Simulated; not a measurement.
# W3N4: Ge on a W site

Aim: put Ge on a W site into a supercell of W3N4, relax it, and see where its spin, its levels and any extra charge sit.

Method: DFT PBE, scalar-relativistic, plane waves, PAW.

**1. The system as given**

It takes space group Pm-3m (No. 221, cubic). Conventional cell: a = 4.122 Å, b = 4.122 Å, c = 4.122 Å, α = 90.00°, β = 90.00°, γ = 90.00°. Around W (site symmetry 4/mmm) lie 6 N at 2.06 Å. N (site symmetry m-3m) is surrounded by 6 W at 2.06 Å. N (site symmetry 4/mmm) has 4 W at 2.06 Å as nearest neighbours.

Coordinates:

```
CELL_PARAMETERS angstrom
8.24400 0.00000 0.00000
0.00000 8.24400 0.00000
0.00000 0.00000 8.24400
ATOMIC_POSITIONS crystal
W 0.25000 0.25000 0.00000
W 0.25000 0.25000 0.50000
W 0.25000 0.75000 0.00000
W 0.25000 0.75000 0.50000
W 0.75000 0.25000 0.00000
W 0.75000 0.25000 0.50000
W 0.75000 0.75000 0.00000
W 0.75000 0.75000 0.50000
W 0.00000 0.25000 0.25000
W 0.00000 0.25000 0.75000
W 0.00000 0.75000 0.25000
W 0.00000 0.75000 0.75000
W 0.50000 0.25000 0.25000
W 0.50000 0.25000 0.75000
W 0.50000 0.75000 0.25000
W 0.50000 0.75000 0.75000
W 0.25000 0.00000 0.25000
W 0.25000 0.00000 0.75000
W 0.25000 0.50000 0.25000
W 0.25000 0.50000 0.75000
W 0.75000 0.00000 0.25000
W 0.75000 0.00000 0.75000
W 0.75000 0.50000 0.25000
W 0.75000 0.50000 0.75000
N 0.25000 0.25000 0.25000
N 0.25000 0.25000 0.75000
N 0.25000 0.75000 0.25000
N 0.25000 0.75000 0.75000
N 0.75000 0.25000 0.25000
N 0.75000 0.25000 0.75000
N 0.75000 0.75000 0.25000
N 0.75000 0.75000 0.75000
N 0.25000 0.00000 0.00000
N 0.25000 0.00000 0.50000
N 0.25000 0.50000 0.00000
N 0.25000 0.50000 0.50000
N 0.75000 0.00000 0.00000
N 0.75000 0.00000 0.50000
N 0.75000 0.50000 0.00000
N 0.75000 0.50000 0.50000
N 0.00000 0.25000 0.00000
N 0.00000 0.25000 0.50000
N 0.00000 0.75000 0.00000
N 0.00000 0.75000 0.50000
N 0.50000 0.25000 0.00000
N 0.50000 0.25000 0.50000
N 0.50000 0.75000 0.00000
N 0.50000 0.75000 0.50000
N 0.00000 0.00000 0.25000
N 0.00000 0.00000 0.75000
N 0.00000 0.50000 0.25000
N 0.00000 0.50000 0.75000
N 0.50000 0.00000 0.25000
N 0.50000 0.00000 0.75000
N 0.50000 0.50000 0.25000
N 0.50000 0.50000 0.75000
```

The runs take a perfect supercell of 56 atoms; the defect goes to fractional position (0.250, 0.250, 0.000).

**2. The perfect supercell**

input.yaml reads:

```yaml
crystal:
  lattice:
    - [8.244, 0.0, 0.0]
    - [0.0, 8.244, 0.0]
    - [0.0, 0.0, 8.244]
  atoms:
    - { symbol: W, position: [0.25, 0.25, 0.0] }
    - { symbol: W, position: [0.25, 0.25, 0.5] }
    - { symbol: W, position: [0.25, 0.75, 0.0] }
    - { symbol: W, position: [0.25, 0.75, 0.5] }
    - { symbol: W, position: [0.75, 0.25, 0.0] }
    - { symbol: W, position: [0.75, 0.25, 0.5] }
    - { symbol: W, position: [0.75, 0.75, 0.0] }
    - { symbol: W, position: [0.75, 0.75, 0.5] }
    - { symbol: W, position: [0.0, 0.25, 0.25] }
    - { symbol: W, position: [0.0, 0.25, 0.75] }
    - { symbol: W, position: [0.0, 0.75, 0.25] }
    - { symbol: W, position: [0.0, 0.75, 0.75] }
    - { symbol: W, position: [0.5, 0.25, 0.25] }
    - { symbol: W, position: [0.5, 0.25, 0.75] }
    - { symbol: W, position: [0.5, 0.75, 0.25] }
    - { symbol: W, position: [0.5, 0.75, 0.75] }
    - { symbol: W, position: [0.25, 0.0, 0.25] }
    - { symbol: W, position: [0.25, 0.0, 0.75] }
    - { symbol: W, position: [0.25, 0.5, 0.25] }
    - { symbol: W, position: [0.25, 0.5, 0.75] }
    - { symbol: W, position: [0.75, 0.0, 0.25] }
    - { symbol: W, position: [0.75, 0.0, 0.75] }
    - { symbol: W, position: [0.75, 0.5, 0.25] }
    - { symbol: W, position: [0.75, 0.5, 0.75] }
    - { symbol: "N", position: [0.25, 0.25, 0.25] }
    - { symbol: "N", position: [0.25, 0.25, 0.75] }
    - { symbol: "N", position: [0.25, 0.75, 0.25] }
    - { symbol: "N", position: [0.25, 0.75, 0.75] }
    - { symbol: "N", position: [0.75, 0.25, 0.25] }
    - { symbol: "N", position: [0.75, 0.25, 0.75] }
    - { symbol: "N", position: [0.75, 0.75, 0.25] }
    - { symbol: "N", position: [0.75, 0.75, 0.75] }
    - { symbol: "N", position: [0.25, 0.0, 0.0] }
    - { symbol: "N", position: [0.25, 0.0, 0.5] }
    - { symbol: "N", position: [0.25, 0.5, 0.0] }
    - { symbol: "N", position: [0.25, 0.5, 0.5] }
    - { symbol: "N", position: [0.75, 0.0, 0.0] }
    - { symbol: "N", position: [0.75, 0.0, 0.5] }
    - { symbol: "N", position: [0.75, 0.5, 0.0] }
    - { symbol: "N", position: [0.75, 0.5, 0.5] }
    - { symbol: "N", position: [0.0, 0.25, 0.0] }
    - { symbol: "N", position: [0.0, 0.25, 0.5] }
    - { symbol: "N", position: [0.0, 0.75, 0.0] }
    - { symbol: "N", position: [0.0, 0.75, 0.5] }
    - { symbol: "N", position: [0.5, 0.25, 0.0] }
    - { symbol: "N", position: [0.5, 0.25, 0.5] }
    - { symbol: "N", position: [0.5, 0.75, 0.0] }
    - { symbol: "N", position: [0.5, 0.75, 0.5] }
    - { symbol: "N", position: [0.0, 0.0, 0.25] }
    - { symbol: "N", position: [0.0, 0.0, 0.75] }
    - { symbol: "N", position: [0.0, 0.5, 0.25] }
    - { symbol: "N", position: [0.0, 0.5, 0.75] }
    - { symbol: "N", position: [0.5, 0.0, 0.25] }
    - { symbol: "N", position: [0.5, 0.0, 0.75] }
    - { symbol: "N", position: [0.5, 0.5, 0.25] }
    - { symbol: "N", position: [0.5, 0.5, 0.75] }
basis:
  ecutwfc: 420
  fft_grid_basis: typed
kpoints:
  mp_grid: { grid: [2, 2, 2] }
hamiltonian:
  xc: pbe
  pseudopotentials: { kind: paw }
scf:
  occupations: { method: gaussian, width: 0.05 }
output:
  forces: true
  stress: false
  eigenvalues: true
  bader: false
  write_density: true
  volumetric_format: npy
```

Command:

```console
$ dft run input.yaml --threads 8 --pin off --max-ram 16384MiB --backend cpu --events-out ev --progress --plain --runs-dir out
```

The log of the run (excerpt; [...] marks lines left out):

```text
Warning: RAYON_NUM_THREADS=8 ignored (pool sized by the plan → 8); use --threads N
[...]
Pseudopotentials: kind: paw
Pseudopotential: W, paw, valence charge 14, recommended cutoff 420 eV (normal), W.paw
Pseudopotential: N, paw, valence charge 5, recommended cutoff 420 eV (normal), N.paw
Functional definition: PBE
[...]
Crystal: 56 atoms, lattice volume = 560.291 Å³
Basis set: ecut = 420 eV, 11019 PW (Γ), exchange–correlation on 120×120×120 points (8 copies of the dense FFT grid, shifted against one another)
Bands: 304, of which v1, the nominal top of the filled ones, is band 248 counted from 1 (247 counted from 0)
Symmetry: 384 space group operations
Space group: Pm-3m (ITA 221), of the structure as read, at distance tolerance 8.2e-5 Å
[...]
SCF converged after 9 iterations
Free energy (F): -261520.125938 eV
[...]
E sigma→0 (E₀):  -261520.102147 eV
Entropy (-TS):   -0.047582 eV (-0.850 meV/atom)
Fermi energy:    20.717102 eV
[...]
--- Forces (eV/Å), atoms counted from 1 ---
  atom   1  W     -0.00000000     0.00000000    -0.00000000
  atom   2  W     -0.00000000     0.00000000    -0.00000000
  atom   3  W     -0.00000000    -0.00000000    -0.00000000
  atom   4  W     -0.00000000    -0.00000000    -0.00000000
  atom   5  W     -0.00000000     0.00000000     0.00000000
  atom   6  W     -0.00000000    -0.00000000    -0.00000000
  atom   7  W     -0.00000000    -0.00000000     0.00000000
  atom   8  W     -0.00000000    -0.00000000    -0.00000000
[...]
--- Band table (eV) ---
[...]
```

It took 13 s on 8 threads of Arm Neoverse N1, shared host; peak memory 3.2 GiB.

**3. Relaxing the defect cell**


input.yaml reads:

```yaml
crystal:
  lattice:
    - [8.244, 0.0, 0.0]
    - [0.0, 8.244, 0.0]
    - [0.0, 0.0, 8.244]
  atoms:
    - { symbol: Ge, position: [0.2507807297, 0.2542506471, 0.0050234954], spin: 0.5 }
    - { symbol: W, position: [0.25, 0.25, 0.5] }
    - { symbol: W, position: [0.25, 0.75, 0.0] }
    - { symbol: W, position: [0.25, 0.75, 0.5] }
    - { symbol: W, position: [0.75, 0.25, 0.0] }
    - { symbol: W, position: [0.75, 0.25, 0.5] }
    - { symbol: W, position: [0.75, 0.75, 0.0] }
    - { symbol: W, position: [0.75, 0.75, 0.5] }
    - { symbol: W, position: [0.0044179026, 0.2412607804, 0.2469555606] }
    - { symbol: W, position: [0.00069528, 0.2520025388, 0.7522284669] }
    - { symbol: W, position: [0.0, 0.75, 0.25] }
    - { symbol: W, position: [0.0, 0.75, 0.75] }
    - { symbol: W, position: [0.5004718828, 0.2563796748, 0.2480982427] }
    - { symbol: W, position: [0.5018680178, 0.2551936247, 0.7499382513] }
    - { symbol: W, position: [0.5, 0.75, 0.25] }
    - { symbol: W, position: [0.5, 0.75, 0.75] }
    - { symbol: W, position: [0.250540086, 0.0045296923, 0.2461972689] }
    - { symbol: W, position: [0.2471172021, 0.0019265369, 0.7466599525] }
    - { symbol: W, position: [0.2506602333, 0.4931255225, 0.2449659171] }
    - { symbol: W, position: [0.2442230095, 0.4978541028, 0.7513920971] }
    - { symbol: W, position: [0.75, 0.0, 0.25] }
    - { symbol: W, position: [0.75, 0.0, 0.75] }
    - { symbol: W, position: [0.75, 0.5, 0.25] }
    - { symbol: W, position: [0.75, 0.5, 0.75] }
    - { symbol: "N", position: [0.2555496692, 0.2486758163, 0.2522783006], spin: 0.5 }
    - { symbol: "N", position: [0.2544217646, 0.2565930988, 0.7443247636], spin: 0.5 }
    - { symbol: "N", position: [0.25, 0.75, 0.25] }
    - { symbol: "N", position: [0.25, 0.75, 0.75] }
    - { symbol: "N", position: [0.75, 0.25, 0.25] }
    - { symbol: "N", position: [0.75, 0.25, 0.75] }
    - { symbol: "N", position: [0.75, 0.75, 0.25] }
    - { symbol: "N", position: [0.75, 0.75, 0.75] }
    - { symbol: "N", position: [0.2475069547, -0.0013191696, -0.0069251896], spin: 0.5 }
    - { symbol: "N", position: [0.25, 0.0, 0.5] }
    - { symbol: "N", position: [0.248767203, 0.5041670327, 0.0031778927], spin: 0.5 }
    - { symbol: "N", position: [0.25, 0.5, 0.5] }
    - { symbol: "N", position: [0.75, 0.0, 0.0] }
    - { symbol: "N", position: [0.75, 0.0, 0.5] }
    - { symbol: "N", position: [0.75, 0.5, 0.0] }
    - { symbol: "N", position: [0.75, 0.5, 0.5] }
    - { symbol: "N", position: [-0.0038315956, 0.2494686458, -0.0093085116], spin: 0.5 }
    - { symbol: "N", position: [0.0, 0.25, 0.5] }
    - { symbol: "N", position: [0.0, 0.75, 0.0] }
    - { symbol: "N", position: [0.0, 0.75, 0.5] }
    - { symbol: "N", position: [0.4980370132, 0.2473170985, -0.0062630113], spin: 0.5 }
    - { symbol: "N", position: [0.5, 0.25, 0.5] }
    - { symbol: "N", position: [0.5, 0.75, 0.0] }
    - { symbol: "N", position: [0.5, 0.75, 0.5] }
    - { symbol: "N", position: [0.0, 0.0, 0.25] }
    - { symbol: "N", position: [0.0, 0.0, 0.75] }
    - { symbol: "N", position: [0.0, 0.5, 0.25] }
    - { symbol: "N", position: [0.0, 0.5, 0.75] }
    - { symbol: "N", position: [0.5, 0.0, 0.25] }
    - { symbol: "N", position: [0.5, 0.0, 0.75] }
    - { symbol: "N", position: [0.5, 0.5, 0.25] }
    - { symbol: "N", position: [0.5, 0.5, 0.75] }
magnetization:
  spin_polarized: true
basis:
  ecutwfc: 420
  fft_grid_basis: typed
kpoints:
  mp_grid: { grid: [2, 2, 2] }
hamiltonian:
  xc: pbe
  pseudopotentials: { kind: paw }
scf:
  occupations: { method: gaussian, width: 0.05 }
output:
  forces: true
  stress: false
  eigenvalues: false
  bader: false
  write_density: false
  volumetric_format: npy
  populations: true
relax:
  adjacent_minimum: "off"
  max_steps: 30
  f_tol: 0.05
```

Command:

```console
$ dft run input.yaml --threads 8 --pin off --max-ram 16384MiB --backend cpu --events-out ev --progress --plain --runs-dir out
```

The log of the run:

```text
settings of this run that can trade accuracy for cost: output.eigenvalues: false. Do not mix this run's numbers with those of runs without the same settings; the input reference describes each key
Warning: RAYON_NUM_THREADS=8 ignored (pool sized by the plan → 8); use --threads N
Engine: dft, aarch64-unknown-linux-gnu
[... 1 set-up line as earlier in the session ...]
Pseudopotential: Ge, paw, valence charge 14, recommended cutoff 420 eV (normal), Ge.paw
[... 3 set-up lines as earlier in the session ...]
  parameter kappa = 0.804
  parameter beta = 0.06672455060314922
  exchange = pbe_x(kappa = kappa, mu = beta*pi^2/3)
  correlation = pbe_c(beta = beta)
Crystal: 56 atoms, lattice volume = 560.291 Å³
Basis set: ecut = 420 eV, 11019 PW (Γ), exchange–correlation on 120×120×120 points (8 copies of the dense FFT grid, shifted against one another)
Bands: 306, of which v1, the nominal top of the filled ones, is band 248 counted from 1 (247 counted from 0)
Symmetry: 1 space group operations
Space group: P1 (ITA 1), of the structure as read, at distance tolerance 8.2e-5 Å
Magnetic group: BNS 1.1 (UNI 1), of the structure as read, at distance tolerance 8.2e-5 Å
k-points: 8
Non-local potential: Ge, projectors of the file, l = 0: 2, l = 1: 2, l = 2: 3, l = 3: 1
Non-local potential: W, projectors of the file, l = 0: 3, l = 1: 2, l = 2: 2, l = 3: 1
Non-local potential: N, projectors of the file, l = 0: 2, l = 1: 2, l = 2: 1
PAW form: soft (Blöchl's): semilocal exchange-correlation on the pseudo side does not see the compensation charge
PAW one-centre angular grid: Ge, 590 points (default); XC on 64 Gauss nodes
PAW one-centre angular grid: W, 590 points (default); XC on 64 Gauss nodes
PAW one-centre angular grid: N, 110 points (default); XC on 64 Gauss nodes
Initial density: superposition of atomic densities (chi_scale 0.1, normalization cell, long waves kept (reshape's long-wave potential 0.14 eV rms))
Starting moments: Σ|m| = 3.5 μB on 7 of 56 sites
Initial wavefunctions: pseudopotential atomic-orbital guess
Functional: x = pbe(κ = 0.804, μ = 0.2195149727645171), c = pbe(β = 0.06672455060314922)
SCF iter   1: F=—  HF=-255433.568433 eV  |F-HF|=—  |Δ(HF+E_count)|=         —  Δρ=7.91e-2 (↑7.65e-2 ↓7.91e-2)  dr2=1.58e2  dr2_m=4.63e-1  M=0.804 μB ∫|m|=1.050 μB  β_m=0.30  ethr=3.10e-3  ⟨swp⟩=6.9  Hψ=18427  notcnv=0  defer=238
Mixer restart at iter 1: flushing history
preconditioner: auto → Kerker (q_TF=auto, 2.673 Å⁻¹)  [metal: Δε(μ)=0.009 eV  Ē_g=11.435 eV  σ=0.050 eV  W_gap=0.10  n_scr=178 (ndim 8)  ℏωp=27.7 eV  f_vac=0.000  D(μ)=32.06/eV (n_scr^D=304)]
spin=Collinear: Kerker preconditioning applied to the charge; magnetization (m = ρ↑ − ρ↓) channel mixes plain (no charge-response kernel on spin).
SCF iter   2: F=—  HF=-255418.797412 eV  |F-HF|=—  |Δ(HF+E_count)|=    1.48e1  Δρ=4.11e-2 (↑3.74e-2 ↓4.11e-2)  dr2=3.93e1  dr2_m=2.89e-1  M=0.568 μB ∫|m|=0.838 μB  β_m=0.43  ethr=3.10e-3  ⟨swp⟩=3.0  Hψ=8515  notcnv=0  defer=650
SCF iter   3: F=—  HF=-255426.138853 eV  |F-HF|=—  |Δ(HF+E_count)|=    7.34e0  Δρ=1.75e-2 (↑1.45e-2 ↓1.75e-2)  dr2=6.88e0  dr2_m=7.52e-2  M=0.518 μB ∫|m|=0.606 μB  β_m=0.72  ethr=3.10e-3  ⟨swp⟩=3.1  Hψ=8488  notcnv=0  defer=672
SCF iter   4: F=—  HF=-255428.500677 eV  |F-HF|=—  |Δ(HF+E_count)|=    2.36e0  Δρ=7.91e-3 (↑6.83e-3 ↓7.91e-3)  dr2=1.73e0  dr2_m=1.97e-2  M=0.320 μB ∫|m|=0.372 μB  β_m=0.86  ethr=1.39e-3  ⟨swp⟩=2.4  Hψ=7094  notcnv=0  defer=670
SCF iter   5: F=—  HF=-255428.356090 eV  |F-HF|=—  |Δ(HF+E_count)|=   1.45e-1  Δρ=3.42e-3 (↑3.42e-3 ↓3.15e-3)  dr2=8.01e-1  dr2_m=5.74e-4  M=0.217 μB ∫|m|=0.230 μB  β_m=0.85  ethr=3.49e-4  ⟨swp⟩=3.1  Hψ=7771  notcnv=0  defer=646
SCF iter   6: F=—  HF=-255428.416932 eV  |F-HF|=—  |Δ(HF+E_count)|=   6.08e-2  Δρ=1.75e-3 (↑1.75e-3 ↓1.69e-3)  dr2=1.61e-1  dr2_m=9.30e-5  M=0.127 μB ∫|m|=0.135 μB  β_m=0.78  ethr=1.61e-4  ⟨swp⟩=2.5  Hψ=6056  notcnv=0  defer=638
[... 138 lines left out ...]
    - { symbol: N, position: [0.7674807413645354, 0.7315051046560487, 0.26940695062092285] }
    - { symbol: N, position: [0.767481023039739, 0.7315276915949432, 0.7694138890156401] }
    - { symbol: N, position: [0.244737743420585, 0.003939890773327699, -0.006473127281336796] }
    - { symbol: N, position: [0.24200264691927068, -0.01686827464809405, 0.492331092076362] }
    - { symbol: N, position: [0.24515204128583942, 0.4953207904353535, -0.00723230019674774] }
    - { symbol: N, position: [0.2436254624198337, 0.4859064779765442, 0.4908943736158438] }
    - { symbol: N, position: [0.748116222732641, 0.007723772775549431, -0.005454066131519039] }
    - { symbol: N, position: [0.7434629885445285, 0.00684996502499232, 0.4947229186221694] }
    - { symbol: N, position: [0.7502038167106491, 0.5076275939224294, -0.005821145292962507] }
    - { symbol: N, position: [0.7436552685831164, 0.506730439993687, 0.4940458635307627] }
    - { symbol: N, position: [0.009582817503148053, 0.2509162819963772, -0.004145677321656383] }
    - { symbol: N, position: [-0.012933611562690666, 0.24810720840675482, 0.4944070536310042] }
    - { symbol: N, position: [-0.006459457365220781, 0.7512519784465915, -0.006207925375848913] }
    - { symbol: N, position: [-0.006987850442509034, 0.7468791260065256, 0.4938902934891825] }
    - { symbol: N, position: [0.5011769077042776, 0.2571193222678357, -0.00633313462650628] }
    - { symbol: N, position: [0.48883635893988064, 0.2535380908442857, 0.4923518305611964] }
    - { symbol: N, position: [0.49240330291576717, 0.7572036850966628, -0.005088983672174567] }
    - { symbol: N, position: [0.49202589928483065, 0.7535887835754969, 0.4951991934227371] }
    - { symbol: N, position: [-0.009443955071693105, 0.0006217229603859352, 0.24766219920816626] }
    - { symbol: N, position: [-0.009017321479782644, -0.0005271138524211641, 0.7433348298890435] }
    - { symbol: N, position: [-0.007771158398377217, 0.5026939128387703, 0.24850522898120023] }
    - { symbol: N, position: [-0.008171146366581887, 0.49982751221418076, 0.7446947634504383] }
    - { symbol: N, position: [0.49110989847448816, 0.012311472889707943, 0.24567585365054062] }
    - { symbol: N, position: [0.49087722796161387, 0.012049105326396596, 0.7447207719263137] }
    - { symbol: N, position: [0.49276946617119644, 0.5116371342915689, 0.24418902853257313] }
    - { symbol: N, position: [0.4923461330570503, 0.5123180847846638, 0.7461227757096679] }
--- Löwdin populations: 56 sites ---
  site symbol       q [e]    m [muB]
     0     Ge     12.9493    -0.0000
     1      W     13.0052     0.0000
     2      W     12.9906     0.0000
     3      W     12.9826     0.0000
     4      W     12.9858     0.0000
     5      W     12.9807     0.0000
     6      W     12.9973     0.0000
     7      W     12.9887    -0.0000
     8      W     12.9898     0.0000
     9      W     12.9725    -0.0000
    10      W     12.9923     0.0000
    11      W     12.9844     0.0000
    12      W     12.9671     0.0000
    13      W     12.9925     0.0000
    14      W     12.9956     0.0000
    15      W     12.9997     0.0000
    16      W     12.9875    -0.0000
    17      W     12.9824     0.0000
    18      W     12.9747     0.0000
    19      W     12.9913     0.0000
    20      W     13.0044     0.0000
    21      W     13.0106     0.0000
    22      W     13.0037     0.0000
    23      W     13.0040    -0.0000
    24      N      5.7343     0.0000
    25      N      5.6908    -0.0000
    26      N      5.6416    -0.0000
    27      N      5.6585    -0.0000
    28      N      5.6409    -0.0000
    29      N      5.6579    -0.0000
    30      N      5.6564    -0.0000
    31      N      5.6559    -0.0000
    32      N      5.7460    -0.0000
    33      N      5.6758    -0.0000
    34      N      5.6957    -0.0000
    35      N      5.6954    -0.0000
    36      N      5.6953    -0.0000
    37      N      5.6961    -0.0000
    38      N      5.6958    -0.0000
    39      N      5.6973    -0.0000
    40      N      5.7339    -0.0000
    41      N      5.6743    -0.0000
    42      N      5.6920    -0.0000
    43      N      5.6945    -0.0000
    44      N      5.7153    -0.0000
    45      N      5.7112    -0.0000
    46      N      5.6989    -0.0000
    47      N      5.7016     0.0000
    48      N      5.6964     0.0000
    49      N      5.6950     0.0000
    50      N      5.6920    -0.0000
    51      N      5.6983     0.0000
    52      N      5.6931    -0.0000
    53      N      5.6878     0.0000
    54      N      5.6975    -0.0000
    55      N      5.6903    -0.0000
  spilling = 0.004358 (of n_electrons = 496.000000)
settings of this run that can trade accuracy for cost: output.eigenvalues: false. Do not mix this run's numbers with those of runs without the same settings; the input reference describes each key
```

Run time: 13 min. Hardware: 8 threads of Arm Neoverse N1, shared host; peak memory 6.5 GiB.

| step | energy from step 1 (eV) | largest force component (eV/Å) |
| --- | --- | --- |
| 1 | 0.000 | 2.452 |
| 2 | -1.374 | 1.735 |
| 3 | -3.862 | 1.729 |
| 4 | -3.573 | 6.422 |
| 5 | -6.177 | 1.491 |
| 6 | -7.286 | 1.623 |
| 7 | -7.878 | 0.964 |
| 8 | -7.500 | 0.898 |
| 9 | -8.216 | 0.394 |
| 10 | -8.247 | 0.099 |
| 11 | -8.254 | 0.058 |
| 12 | -8.255 | 0.035 |

[end of part 1 of 3]
